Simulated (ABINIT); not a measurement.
Runs of ABINIT 10.8.3 (patched build) on Cu3O2. The structure is tetragonal, space group I4/mmm (No. 139). Conventional cell: a = 4.046 Å, b = 4.046 Å, c = 7.347 Å, α = 90.00°, β = 90.00°, γ = 90.00°. Around Cu (site symmetry 4/mmm) lie 4 O at 2.02 Å. Around Cu (site symmetry -4m2) lie 2 O at 1.84 Å. O (site symmetry mmm) is surrounded by 4 Cu at 1.84 to 2.02 Å. The cell comes from a database or a generator and needn't be the stable form of this composition.

```csv
task,level,potentials or basis,cell,k mesh,cell freedom (optcell),cutoff smearing ecutsm (Ha),optimiser (ionmov),force stop (Ha/bohr),mesh quality,gap on the mesh (eV),pressure (GPa),relaxed volume (Å³/atom)
band structure,PBEsol,JTH PAW PBE v2.0,as given,9 × 9 × 9,-,-,-,-,not flagged,none,-5.9,-
relaxation of cell and atoms,LDA,JTH PAW LDA v2.0,relaxed,6 × 6 × 6,2,0.5,22,0.0001,coarse,none,0.0,11.03
band structure,LDA,JTH PAW LDA v2.0,as given,9 × 9 × 9,-,-,-,-,not flagged,none,(a),-
relaxation of cell and atoms,PBEsol,JTH PAW PBE v2.0,relaxed,5 × 5 × 5,2,0.5,22,0.0001,coarse,none,0.0,11.50
single point,PBEsol,JTH PAW PBE v2.0,"atoms moved at random, drawn with an rms of 0.05 Å",9 × 9 × 9,-,-,-,-,not flagged,none,-5.1,-
```

Alike in all rows: no spin polarisation; cutoff (eV) 707; smearing fermi-dirac 0.05 eV.

Fill in the values left out.

(a) -11.7.

Caveats: some runs use coarse meshes; an odd number of electrons without spin polarisation forces a metal; a magnetic or distorted state may lie lower; the run has no spin polarisation; semilocal functionals often make such compounds metallic where correlation or magnetic order opens a gap, which also shifts bond lengths; the PAW data sets were made with another functional, which shifts forces and pressure a little (some runs); the atomic spheres overlap (some runs).

A gap of «none» marks a metal or a gap under the smearing width.

Runs at the PBE level aren't shown here.

Wall time of the runs with 5 atoms in the input: LDA band structure, 5 min; PBEsol band structure, 5.5 min; PBEsol cell relaxation, 5.7 min; LDA cell relaxation, 7.3 min; PBEsol single point, 18 min. They ran on 4 MPI ranks of Arm Neoverse V1 or Intel Xeon 6975P-C (Granite Rapids). Launch command: `mpirun --bind-to none -np 4 abinit run.abi > log 2>&1`. Each time covers all that its run computed. The hosts were shared with other jobs, which can slow a run.
